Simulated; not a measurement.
# C15H12: single points with varied inputs, part 2 of 2

Gaussian basis; the settings change from run to run.

## Step 4: wB97/def2-mTZVP

The input, in.yaml:

```yaml
crystal:
  periodic: [false, false, false]
  atoms:
    - {symbol: C, position_ang: [-2.765128, 1.894826, -0.615261]}
    - {symbol: C, position_ang: [-2.396870, 0.502210, -0.177023]}
    - {symbol: C, position_ang: [-3.377422, -0.435945, 0.107430]}
    - {symbol: C, position_ang: [-3.056195, -1.762656, 0.523208]}
    - {symbol: C, position_ang: [-1.740123, -2.152358, 0.657041]}
    - {symbol: C, position_ang: [-0.679329, -1.231146, 0.377976]}
    - {symbol: C, position_ang: [0.671896, -1.605479, 0.507284]}
    - {symbol: C, position_ang: [1.723984, -0.710283, 0.236693]}
    - {symbol: C, position_ang: [3.101976, -1.081485, 0.365262]}
    - {symbol: C, position_ang: [4.108463, -0.176202, 0.090288]}
    - {symbol: C, position_ang: [3.790774, 1.153132, -0.327124]}
    - {symbol: C, position_ang: [2.473714, 1.547918, -0.462267]}
    - {symbol: C, position_ang: [1.400653, 0.639211, -0.187962]}
    - {symbol: C, position_ang: [0.048003, 1.014158, -0.316355]}
    - {symbol: C, position_ang: [-1.007295, 0.120906, -0.046577]}
    - {symbol: H, position_ang: [-2.364817, 2.662910, 0.080084]}
    - {symbol: H, position_ang: [-3.863591, 2.020591, -0.661926]}
    - {symbol: H, position_ang: [-2.353539, 2.131189, -1.619514]}
    - {symbol: H, position_ang: [-4.436619, -0.149588, 0.008773]}
    - {symbol: H, position_ang: [-3.870404, -2.471727, 0.737322]}
    - {symbol: H, position_ang: [-1.481696, -3.173208, 0.978763]}
    - {symbol: H, position_ang: [0.911835, -2.631679, 0.829470]}
    - {symbol: H, position_ang: [3.341926, -2.107155, 0.686937]}
    - {symbol: H, position_ang: [5.163209, -0.473712, 0.193097]}
    - {symbol: H, position_ang: [4.604962, 1.861929, -0.542277]}
    - {symbol: H, position_ang: [2.225992, 2.571813, -0.784034]}
    - {symbol: H, position_ang: [-0.174341, 2.041811, -0.639326]}
basis:
  gaussian: {orbitals: def2-mTZVP}
hamiltonian: {xc: {name: wB97}}
scf: {omitted_lower_state_checks: [starts]}
```

On the command line:

```
$ dft run in.yaml --threads 4 --pin off --events-out ev --progress --plain --max-ram 6963MiB
```

Log:

```text
Functional definition: wB97
  name "wB97"
  cite "Chai & Head-Gordon, J. Chem. Phys. 128, 084106 (2008) doi:10.1063/1.2834918"
  cite "Becke, J. Chem. Phys. 107, 8554 (1997) doi:10.1063/1.475007"
  parameter omega = 0.4/bohr
  parameter cx1 = 1.13116
  parameter cx2 = -2.74915
  parameter cx3 = 12.0900
  parameter cx4 = -5.71642
  parameter css1 = -2.55352
  parameter css2 = 11.8926
  parameter css3 = -26.9452
  parameter css4 = 17.0927
  parameter cos1 = 3.99051
  parameter cos2 = -17.0066
  parameter cos3 = 1.07292
  parameter cos4 = 8.88211
  # The coefficients of nought are those of the uniform gas.
  exchange = spin_sum(e_x_unif_sr(omega)*poly(b97_u_x, 1, cx1, cx2, cx3, cx4)) + exact_x_lr(omega)
  correlation = spin_sum(e_c_pw_same_spin*poly(b97_u_same, 1, css1, css2, css3, css4))
      + integral(e_c_pw_opposite_spin*poly(b97_u_opposite, 1, cos1, cos2, cos3, cos4))
these checks for a lower state are left out or cut short: starts
3288 factors; their error is unknown
962 factors; integrals over basis functions are off by at most 1.5e-5 eV
mean field evaluation 1: about -15744.6569 eV, gradient 5.2e1 eV
mean field evaluation 2: about -15750.0773 eV, gradient 2.7e1 eV
mean field evaluation 4: about -15751.8152 eV, gradient 2.0e0 eV
mean field evaluation 8: about -15751.8464 eV, gradient 1.5e-1 eV
mean field evaluation 16: about -15751.6930 eV, gradient 1.2e-3 eV
mean field -15751.69299895 eV, -578.8640408306 hartree, gradient 1.2e-5 eV, S^2 0.000000; 0 other end points of the search recorded, 0 dependent functions left out
reference -15751.69298272 eV, -578.8640402339 hartree; 51, 51 occupied and 270, 270 virtual orbitals, 3288 factors
Total energy: -15751.69298272 eV, -578.8640402339 hartree
Checks for a lower state left out: starts
```

Wall time 54 s (4 threads of Intel Xeon at 2.50GHz, shared host); peak memory 1.4 GiB.

## Step 5: B3LYP/def2-mTZVPP

Options: atoms shaken by 0.08 Å, a point charge of 2.00 e beside it, D3(BJ) with three-body dispersion.

The input, in.yaml:

```yaml
crystal:
  periodic: [false, false, false]
  atoms:
    - {symbol: C, position_ang: [-2.698769, 1.790033, -0.709867]}
    - {symbol: C, position_ang: [-2.318162, 0.405805, -0.186411]}
    - {symbol: C, position_ang: [-3.511628, -0.392633, 0.130493]}
    - {symbol: C, position_ang: [-3.040460, -1.811879, 0.563919]}
    - {symbol: C, position_ang: [-1.563223, -2.096296, 0.436983]}
    - {symbol: C, position_ang: [-0.679063, -1.272723, 0.283398]}
    - {symbol: C, position_ang: [0.769710, -1.559181, 0.521971]}
    - {symbol: C, position_ang: [1.825186, -0.701921, 0.197298]}
    - {symbol: C, position_ang: [3.204975, -1.103812, 0.390895]}
    - {symbol: C, position_ang: [4.088263, -0.211412, 0.031497]}
    - {symbol: C, position_ang: [3.795603, 1.174009, -0.176624]}
    - {symbol: C, position_ang: [2.358706, 1.606540, -0.376268]}
    - {symbol: C, position_ang: [1.442729, 0.686738, -0.270600]}
    - {symbol: C, position_ang: [-0.066186, 1.044249, -0.346444]}
    - {symbol: C, position_ang: [-1.091048, 0.133227, 0.002060]}
    - {symbol: H, position_ang: [-2.286251, 2.717061, -0.128782]}
    - {symbol: H, position_ang: [-3.889798, 2.047343, -0.549636]}
    - {symbol: H, position_ang: [-2.251995, 2.136090, -1.638338]}
    - {symbol: H, position_ang: [-4.355789, -0.163017, 0.061578]}
    - {symbol: H, position_ang: [-3.873792, -2.508750, 0.709525]}
    - {symbol: H, position_ang: [-1.378265, -3.201253, 0.968545]}
    - {symbol: H, position_ang: [0.950073, -2.619050, 0.798338]}
    - {symbol: H, position_ang: [3.437049, -2.144020, 0.580037]}
    - {symbol: H, position_ang: [5.262864, -0.375808, 0.358340]}
    - {symbol: H, position_ang: [4.532742, 1.894407, -0.451694]}
    - {symbol: H, position_ang: [2.176977, 2.598627, -0.773016]}
    - {symbol: H, position_ang: [-0.229049, 1.953753, -0.659894]}
basis:
  gaussian: {orbitals: def2-mTZVPP, point_charges: [{charge: 2.00, position_ang: [9.489, 0.837, 0.956]}]}
hamiltonian: {xc: {name: B3LYP}, dispersion: d3bjatm}
scf: {omitted_lower_state_checks: [starts]}
output: {forces: true}
```

Same command.

Log:

```text
Functional definition: B3LYP
  name "B3LYP"
  cite "Stephens, Devlin, Chabalowski & Frisch, J. Phys. Chem. 98, 11623 (1994) doi:10.1021/j100096a001"
  cite "Becke, Phys. Rev. A 38, 3098 (1988) doi:10.1103/PhysRevA.38.3098"
  cite "Lee, Yang & Parr, Phys. Rev. B 37, 785 (1988) doi:10.1103/PhysRevB.37.785"
  cite "Vosko, Wilk & Nusair, Can. J. Phys. 58, 1200 (1980) doi:10.1139/p80-159"
  parameter a0 = 0.2
  parameter ax = 0.72
  parameter ac = 0.81
  exchange = (1 - a0 - ax)*slater_x + ax*b88_x + a0*exact_x
  correlation = (1 - ac)*vwn_rpa_c + ac*lyp_c
these checks for a lower state are left out or cut short: starts
3198 factors; integrals over basis functions are off by at most 1.3e-3 eV
mean field evaluation 1: about -15723.6358 eV, gradient 9.7e1 eV
mean field evaluation 2: about -15693.3722 eV, gradient 1.4e2 eV
mean field evaluation 4: about -15746.6182 eV, gradient 2.2e1 eV
mean field evaluation 8: about -15748.1553 eV, gradient 3.7e-1 eV
mean field evaluation 16: about -15748.7457 eV, gradient 5.1e-3 eV
mean field -15748.74572913 eV, -578.7557306622 hartree, gradient 3.0e-5 eV, S^2 0.000000; 0 other end points of the search recorded, 0 dependent functions left out
the calculation of the forces begins
reference -15748.74612336 eV, -578.7557451499 hartree; 51, 51 occupied and 294, 294 virtual orbitals, 3198 factors
Total energy: -15750.38784133 eV, -578.8160771725 hartree
Atom 0 at    -2.698769     1.790033    -0.709867 Å, force    -2.007763     3.274943     2.111725 eV/Å
Atom 1 at    -2.318162     0.405805    -0.186411 Å, force   -11.198307     3.402840    -0.745050 eV/Å
Atom 2 at    -3.511628    -0.392633     0.130493 Å, force    18.722443    -7.481713     1.982582 eV/Å
Atom 3 at    -3.040460    -1.811879     0.563919 Å, force     0.641488     3.974113    -2.649315 eV/Å
Atom 4 at    -1.563223    -2.096296     0.436983 Å, force   -11.976991   -11.245170     5.088574 eV/Å
Atom 5 at    -0.679063    -1.272723     0.283398 Å, force     9.917771     8.553714    -0.522397 eV/Å
Atom 6 at     0.769710    -1.559181     0.521971 Å, force    -1.430646    -0.506449    -1.154145 eV/Å
Atom 7 at     1.825186    -0.701921     0.197298 Å, force    -1.871338     0.076386     0.486818 eV/Å
Atom 8 at     3.204975    -1.103812     0.390895 Å, force    -3.304939    -1.468223    -0.752305 eV/Å
Atom 9 at     4.088263    -0.211412     0.031497 Å, force     5.785594     3.482765     1.682774 eV/Å
Atom 10 at     3.795603     1.174009    -0.176624 Å, force    -4.006403     0.443434    -1.264149 eV/Å
Atom 11 at     2.358706     1.606540    -0.376268 Å, force     7.460396     1.485766    -0.697805 eV/Å
Atom 12 at     1.442729     0.686738    -0.270600 Å, force    -6.806787    -3.872290     1.693353 eV/Å
Atom 13 at    -0.066186     1.044249    -0.346444 Å, force     4.768762    -5.965368     1.911132 eV/Å
Atom 14 at    -1.091048     0.133227     0.002060 Å, force     8.491190    -2.620816    -0.428016 eV/Å
Atom 15 at    -2.286251     2.717061    -0.128782 Å, force    -0.366043    -1.850875     0.082204 eV/Å
Atom 16 at    -3.889798     2.047343    -0.549636 Å, force     2.947928    -0.970026    -1.148298 eV/Å
Atom 17 at    -2.251995     2.136090    -1.638338 Å, force    -0.686966    -0.839550    -0.876800 eV/Å
Atom 18 at    -4.355789    -0.163017     0.061578 Å, force   -12.818278     3.777746    -1.130402 eV/Å
Atom 19 at    -3.873792    -2.508750     0.709525 Å, force     0.982134    -0.281226     0.293316 eV/Å
Atom 20 at    -1.378265    -3.201253     0.968545 Å, force     0.013068     2.711465    -1.950156 eV/Å
Atom 21 at     0.950073    -2.619050     0.798338 Å, force     0.132108     0.840373    -0.045448 eV/Å
Atom 22 at     3.437049    -2.144020     0.580037 Å, force    -0.059240     0.078288     0.334461 eV/Å
Atom 23 at     5.262864    -0.375808     0.358340 Å, force    -2.597660    -0.057226    -1.271656 eV/Å
Atom 24 at     4.532742     1.894407    -0.451694 Å, force     0.583343     0.273640     0.075513 eV/Å
Atom 25 at     2.176977     2.598627    -0.773016 Å, force    -0.077476     0.108122     0.373818 eV/Å
Atom 26 at    -0.229049     1.953753    -0.659894 Å, force    -1.060182     4.697526    -1.454512 eV/Å
Dipole moment:    -1.493493    -0.061650    -0.062243 e Å
Checks for a lower state left out: starts
```

It took 56 s on 4 threads of Intel Xeon at 2.50GHz, shared host; peak memory 1.9 GiB.

Largest force 20.259 eV/Å, dipole 7.19 D.

## Step 6: All runs side by side

| level | charge | multiplicity | geometry | functions | energy (eV) | time |
| --- | --- | --- | --- | --- | --- | --- |
| HF/aug-cc-pVDZ | 0 | 1 | shaken | 453 | -15647.861 | 51 s |
| MP2/def2-SVP | 0 | 1 | shaken | 270 | -15688.209 | 3.1 min |
| wB97/def2-mTZVP | 0 | 1 | relaxed | 321 | -15751.693 | 54 s |
| B3LYP/def2-mTZVPP | 0 | 1 | shaken, point charge | 345 | -15750.388 | 56 s |

## Step 7: Results

What follows sums up all 2 parts.

| quantity | value |
| --- | --- |
| runs | 4 |
| quickest | HF/aug-cc-pVDZ, 51 s |
| slowest | MP2/def2-SVP, 3.1 min |

What this shows: The runs differ in state or geometry as well as level, so their energies can't be set against each other. MP2/def2-SVP took 4 times as long as HF/aug-cc-pVDZ. The jobs differ in tasks and options as well as level.
